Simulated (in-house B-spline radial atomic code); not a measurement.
**Er³⁶⁺: excited configurations**

Aim: the energies of several excited configurations of Er³⁶⁺ above a reference configuration, each from its own self-consistent run.

Method: Dirac-Hartree-Fock, average of configuration, Fermi nucleus, basis-set limit. Code: in-house B-spline radial atomic code version 1.

## (1) Starting point

```
element       : erbium (Z = 68)
charge        : +36
electrons     : 32
configuration : [Ar] 3d10 4s2 4p2
Hamiltonian   : Dirac-Coulomb
nucleus       : Fermi, rms radius 5.252 fm
```

The outer shells:

[Ar] 3d10 4s2 4p2
```
[Ar] core
3d [↑↓][↑↓][↑↓][↑↓][↑↓]
4s [↑↓]
4p [↑ ][↑ ][  ]
```

The boxes draw the filling by Hund's rule, which heavy ions in jj coupling don't follow; these runs average over all states of the configuration.

Settings of the run:

```ini
Z = 68
electrons = 32.0
configuration = [Ar] 3d10 4s2 4p2
hamiltonian = dirac
method = hf
spin_polarised = False
nucleus = fermi
rms_radius = 5.2516
mass_number = 166
atomic_mass = 165.930301067
speed_of_light = 137.035999084
```

The reference is known from an earlier run: -12332.690100 hartree in all. Up to eight levels, counted from the top:

| orbital | occupation | energy (eV) | <r> (bohr) |
| --- | --- | --- | --- |
| 3s1/2 | 2 | -3710.26 | 0.2208 |
| 3p1/2 | 2 | -3498.51 | 0.2109 |
| 3p3/2 | 4 | -3294.75 | 0.2234 |
| 3d3/2 | 4 | -2946.12 | 0.1965 |
| 3d5/2 | 6 | -2901.74 | 0.2004 |
| 4s1/2 | 2 | -1711.59 | 0.4504 |
| 4p1/2 | 0.666667 | -1629.50 | 0.4483 |
| 4p3/2 | 1.33333 | -1567.01 | 0.4665 |

## (2) Run with [Ar] 3d9 4s2 4p2 4f1

Changes to the settings of step 1:

```diff
@@ -2,3 +2,3 @@
 electrons = 32.0
-configuration = [Ar] 3d10 4s2 4p2
+configuration = [Ar] 3d9 4s2 4p2 4f1
 hamiltonian = dirac
```

Main fields of the result record, rounded:

```text
{
  "status": "converged",
  "iterations": 8,
  "energy [hartree]": {"total": -12272.5054835, "kinetic": 13618.0737924, "nuclear": -28381.8978508, "coulomb": 2701.66533629, "exact_exchange": -210.346761415},
  "breit [hartree]": {"gaunt": 13.79049, "retardation": -1.425502, "frequency_dependence": -0.2127517},
  "qed [hartree]": {"self_energy": 10.18655, "uehling": -1.747062, "wichmann_kroll": 0.06084755},
  "recoil [hartree]": 0.02681988,
  "total_with_corrections [hartree]": -12251.8260943,
  "orbitals [hartree, bohr; first row names the columns]": [
    ["name", "occ", "eps", "<r>"],
    ["1s1/2", 2.0, -2184.4838, 0.020367],
    ["2s1/2", 2.0, -419.89791, 0.085628],
    ["2p1/2", 2.0, -402.08381, 0.071384],
    ["2p3/2", 4.0, -368.17632, 0.078567],
    ["3s1/2", 2.0, -137.6423, 0.21991],
    ["3p1/2", 2.0, -129.89952, 0.2099],
    ["3p3/2", 4.0, -122.32985, 0.22233],
    ["3d3/2", 3.6, -109.88611, 0.19509],
    ["3d5/2", 5.4, -108.2295, 0.19897],
    ["4s1/2", 2.0, -63.323042, 0.44796],
    ["4p1/2", 0.66667, -60.324383, 0.44545],
    ["4p3/2", 1.3333, -57.994702, 0.46361],
    ["4f5/2", 0.42857, -46.998477, 0.42173],
    ["4f7/2", 0.57143, -46.877958, 0.42369]
  ],
  "sum_r [bohr^k]": {"-1": 417.3983, "1": 6.428636, "2": 2.037018},
  "energy_minus_base [hartree]": 60.1846164,
  "energy_minus_base_with_corrections [hartree]": 60.1099149
}
```

It took 0.46 s on 1 thread, shared host.

energy_minus_base is the energy less that of the reference run.

## (3) Configuration [Ne] 3s2 3p5 3d10 4s2 4p2 5d1

Changes to the settings of step 2:

```diff
@@ -2,3 +2,3 @@
 electrons = 32.0
-configuration = [Ar] 3d9 4s2 4p2 4f1
+configuration = [Ne] 3s2 3p5 3d10 4s2 4p2 5d1
 hamiltonian = dirac
```

From the record:

```text
{
  "status": "converged",
  "iterations": 8,
  "energy [hartree]": {"total": -12241.1123968, "kinetic": 13578.3999356, "nuclear": -28289.1172819, "coulomb": 2678.53877227, "exact_exchange": -208.93382276},
  "breit [hartree]": {"gaunt": 13.69038, "retardation": -1.409658, "frequency_dependence": -0.2073773},
  "qed [hartree]": {"self_energy": 10.17503, "uehling": -1.746678, "wichmann_kroll": 0.06082817},
  "recoil [hartree]": 0.02676276,
  "total_with_corrections [hartree]": -12220.5231102,
  "orbitals [hartree, bohr; first row names the columns]": [
    ["name", "occ", "eps", "<r>"],
    ["1s1/2", 2.0, -2185.6363, 0.020364],
    ["2s1/2", 2.0, -420.53068, 0.085626],
    ["2p1/2", 2.0, -402.74324, 0.071447],
    ["2p3/2", 4.0, -368.81443, 0.078652],
    ["3s1/2", 2.0, -138.20367, 0.22001],
    ["3p1/2", 1.6667, -130.76004, 0.20977],
    ["3p3/2", 3.3333, -123.20952, 0.22213],
    ["3d3/2", 4.0, -110.4947, 0.1952],
    ["3d5/2", 6.0, -108.84742, 0.19906],
    ["4s1/2", 2.0, -63.910683, 0.44633],
    ["4p1/2", 0.66667, -60.900682, 0.44386],
    ["4p3/2", 1.3333, -58.544476, 0.46188],
    ["5d3/2", 0.4, -31.981479, 0.79296],
    ["5d5/2", 0.6, -31.755255, 0.79922]
  ],
  "sum_r [bohr^k]": {"-1": 416.0339, "1": 6.775841, "2": 2.537307},
  "energy_minus_base [hartree]": 91.5777031,
  "energy_minus_base_with_corrections [hartree]": 91.4128991
}
```

Wall time 0.44 s (1 thread, shared host).

Radial density 4πr²n(r) and radial functions P(r) = rR(r):

| r (bohr) | 4πr²n | 3p3/2 | 4p3/2 | 5d5/2 |
| --- | --- | --- | --- | --- |
| 0.00170 | 12.37 | 0.0120 | 0.0068 | 0.0000 |
| 0.00251 | 21.81 | 0.0248 | 0.0141 | 0.0001 |
| 0.00371 | 36.51 | 0.0507 | 0.0289 | 0.0003 |
| 0.00547 | 56.41 | 0.1012 | 0.0578 | 0.0010 |
| 0.00808 | 78.12 | 0.1968 | 0.1123 | 0.0030 |
| 0.0119 | 92.53 | 0.3649 | 0.2078 | 0.0086 |
| 0.0176 | 91.08 | 0.6372 | 0.3617 | 0.0241 |
| 0.0260 | 81.69 | 1.0026 | 0.5649 | 0.0635 |
| 0.0384 | 91.99 | 1.3346 | 0.7379 | 0.1536 |
| 0.0567 | 117.6 | 1.3042 | 0.6799 | 0.3261 |
| 0.0838 | 106.0 | 0.4859 | 0.1470 | 0.5674 |
| 0.124 | 87.58 | -1.0774 | -0.7394 | 0.6974 |
| 0.183 | 98.08 | -2.2719 | -1.0352 | 0.3429 |
| 0.270 | 52.06 | -1.9441 | 0.1486 | -0.5470 |
| 0.398 | 19.51 | -0.7514 | 1.6327 | -0.8499 |
| 0.588 | 7.168 | -0.1042 | 1.3549 | 0.4940 |
| 0.869 | 2.175 | -0.0034 | 0.3194 | 1.3657 |
| 1.28 | 0.2458 | 0.0000 | 0.0164 | 0.5011 |
| 1.89 | 0.0008828 | 0.0000 | 0.0001 | 0.0304 |
| 2.80 | 2.442e-08 | 0.0000 | 0.0000 | 0.0002 |

Clear maxima of the radial density (full grid of the record): 0.015, 0.069, 0.18 bohr.

## (4) [Ar] 3d9 4s2 4p2 7f1

Changes to the settings of step 3:

```diff
@@ -2,3 +2,3 @@
 electrons = 32.0
-configuration = [Ne] 3s2 3p5 3d10 4s2 4p2 5d1
+configuration = [Ar] 3d9 4s2 4p2 7f1
 hamiltonian = dirac
```

From the record:

```text
{
  "status": "converged",
  "iterations": 8,
  "energy [hartree]": {"total": -12240.2733715, "kinetic": 13586.2542309, "nuclear": -28266.8932719, "coulomb": 2649.94455416, "exact_exchange": -209.57888466},
  "breit [hartree]": {"gaunt": 13.7851, "retardation": -1.423622, "frequency_dependence": -0.2128725},
  "qed [hartree]": {"self_energy": 10.18853, "uehling": -1.747333, "wichmann_kroll": 0.0608569},
  "recoil [hartree]": 0.02682201,
  "total_with_corrections [hartree]": -12219.5958873,
  "orbitals [hartree, bohr; first row names the columns]": [
    ["name", "occ", "eps", "<r>"],
    ["1s1/2", 2.0, -2186.1912, 0.020367],
    ["2s1/2", 2.0, -421.64038, 0.08563],
    ["2p1/2", 2.0, -403.81932, 0.071386],
    ["2p3/2", 4.0, -369.91521, 0.07857],
    ["3s1/2", 2.0, -139.33011, 0.21971],
    ["3p1/2", 2.0, -131.59089, 0.20968],
    ["3p3/2", 4.0, -124.00556, 0.22206],
    ["3d3/2", 3.6, -111.58041, 0.19482],
    ["3d5/2", 5.4, -109.92066, 0.19868],
    ["4s1/2", 2.0, -64.574001, 0.4455],
    ["4p1/2", 0.66667, -61.574415, 0.44272],
    ["4p3/2", 1.3333, -59.208342, 0.4606],
    ["7f5/2", 0.42857, -14.691143, 1.7253],
    ["7f7/2", 0.57143, -14.667561, 1.7285]
  ],
  "sum_r [bohr^k]": {"-1": 415.7071, "1": 7.717698, "2": 5.196053},
  "energy_minus_base [hartree]": 92.4167284,
  "energy_minus_base_with_corrections [hartree]": 92.3401219
}
```

Wall time 0.54 s (1 thread, shared host).

## (5) Run with [Ar] 3d10 4s1 4p2 5d1

Changes to the settings of step 4:

```diff
@@ -2,3 +2,3 @@
 electrons = 32.0
-configuration = [Ar] 3d9 4s2 4p2 7f1
+configuration = [Ar] 3d10 4s1 4p2 5d1
 hamiltonian = dirac
```

From the record:

```text
{
  "status": "converged",
  "iterations": 8,
  "energy [hartree]": {"total": -12301.4815975, "kinetic": 13639.6621612, "nuclear": -28456.2858659, "coulomb": 2729.27255912, "exact_exchange": -214.130451976},
  "breit [hartree]": {"gaunt": 13.84357, "retardation": -1.432718, "frequency_dependence": -0.2131375},
  "qed [hartree]": {"self_energy": 10.14079, "uehling": -1.739619, "wichmann_kroll": 0.06059387},
  "recoil [hartree]": 0.0267112,
  "total_with_corrections [hartree]": -12280.7954089,
  "orbitals [hartree, bohr; first row names the columns]": [
    ["name", "occ", "eps", "<r>"],
    ["1s1/2", 2.0, -2183.0548, 0.020366],
    ["2s1/2", 2.0, -418.43901, 0.08569],
    ["2p1/2", 2.0, -400.63227, 0.071429],
    ["2p3/2", 4.0, -366.7472, 0.07863],
    ["3s1/2", 2.0, -137.13114, 0.22098],
    ["3p1/2", 2.0, -129.41414, 0.21077],
    ["3p3/2", 4.0, -121.91551, 0.22326],
    ["3d3/2", 4.0, -109.14226, 0.1963],
    ["3d5/2", 6.0, -107.50771, 0.20021],
    ["4s1/2", 1.0, -63.540152, 0.44848],
    ["4p1/2", 0.66667, -60.302065, 0.44658],
    ["4p3/2", 1.3333, -57.982364, 0.46483],
    ["5d3/2", 0.4, -31.813654, 0.79697],
    ["5d5/2", 0.6, -31.589902, 0.80321]
  ],
  "sum_r [bohr^k]": {"-1": 418.4922, "1": 6.579184, "2": 2.394201},
  "energy_minus_base [hartree]": 31.2085024,
  "energy_minus_base_with_corrections [hartree]": 31.1406003
}
```

It took 0.41 s on 1 thread, shared host.

## (6) [Ne] 3s2 3p5 3d10 4s2 4p2 4f1

Changes to the settings of step 5:

```diff
@@ -2,3 +2,3 @@
 electrons = 32.0
-configuration = [Ar] 3d10 4s1 4p2 5d1
+configuration = [Ne] 3s2 3p5 3d10 4s2 4p2 4f1
 hamiltonian = dirac
```

From the record:

```text
{
  "status": "converged",
  "iterations": 8,
  "energy [hartree]": {"total": -12256.1648181, "kinetic": 13592.8815512, "nuclear": -28346.3046814, "coulomb": 2706.76539987, "exact_exchange": -209.507087723},
  "breit [hartree]": {"gaunt": 13.68476, "retardation": -1.409418, "frequency_dependence": -0.2073108},
  "qed [hartree]": {"self_energy": 10.17365, "uehling": -1.746522, "wichmann_kroll": 0.06082282},
  "recoil [hartree]": 0.02673228,
  "total_with_corrections [hartree]": -12235.5821035,
  "orbitals [hartree, bohr; first row names the columns]": [
    ["name", "occ", "eps", "<r>"],
    ["1s1/2", 2.0, -2184.7861, 0.020364],
    ["2s1/2", 2.0, -419.6144, 0.085617],
    ["2p1/2", 2.0, -401.84289, 0.071438],
    ["2p3/2", 4.0, -367.90554, 0.078641],
    ["3s1/2", 2.0, -137.24296, 0.22013],
    ["3p1/2", 1.6667, -129.8022, 0.20989],
    ["3p3/2", 3.3333, -122.25979, 0.22229],
    ["3d3/2", 4.0, -109.54246, 0.19537],
    ["3d5/2", 6.0, -107.89576, 0.19925],
    ["4s1/2", 2.0, -63.275428, 0.44824],
    ["4p1/2", 0.66667, -60.266934, 0.44599],
    ["4p3/2", 1.3333, -57.939758, 0.46418],
    ["4f5/2", 0.42857, -46.984518, 0.42201],
    ["4f7/2", 0.57143, -46.864105, 0.42397]
  ],
  "sum_r [bohr^k]": {"-1": 416.8749, "1": 6.413281, "2": 2.030796},
  "energy_minus_base [hartree]": 76.5252818,
  "energy_minus_base_with_corrections [hartree]": 76.3539058
}
```

Wall time 0.5 s (1 thread, shared host).

## (7) All configurations in order

| net move | configuration | energy above the reference (eV) | with Breit, QED, recoil (eV) | largest <r> (bohr) |
| --- | --- | --- | --- | --- |
| 4s → 5d | [Ar] 3d10 4s1 4p2 5d1 | 849.23 | 847.38 | 0.803 |
| 3d → 4f | [Ar] 3d9 4s2 4p2 4f1 | 1637.71 | 1635.67 | 0.464 |
| 3p → 4f | [Ne] 3s2 3p5 3d10 4s2 4p2 4f1 | 2082.36 | 2077.70 | 0.464 |
| 3p → 5d | [Ne] 3s2 3p5 3d10 4s2 4p2 5d1 | 2491.96 | 2487.47 | 0.799 |
| 3d → 7f | [Ar] 3d9 4s2 4p2 7f1 | 2514.79 | 2512.70 | 1.73 |

Quantum defects of the promoted electron, δ = n − ζ/√(−2ε) with ζ = 37 and ε its orbital energy in hartree:

| promotion | δ |
| --- | --- |
| 4s → 5d | 0.352 |
| 3p → 5d | 0.364 |
| 3d → 7f | 0.171 |

What this shows: The energies run from 849.23 eV (4s → 5d) to 2514.79 eV (3d → 7f). Koopmans' estimate of the ionisation threshold is 1567.01 eV; 4 configurations exceed it by over 2 % and could autoionise. Two partly filled shells share a symmetry and can mix in the average, which may lower the energy, for: 3p → 4f; 3p → 5d. These are averages over configurations, without correlation, not spectroscopic levels.
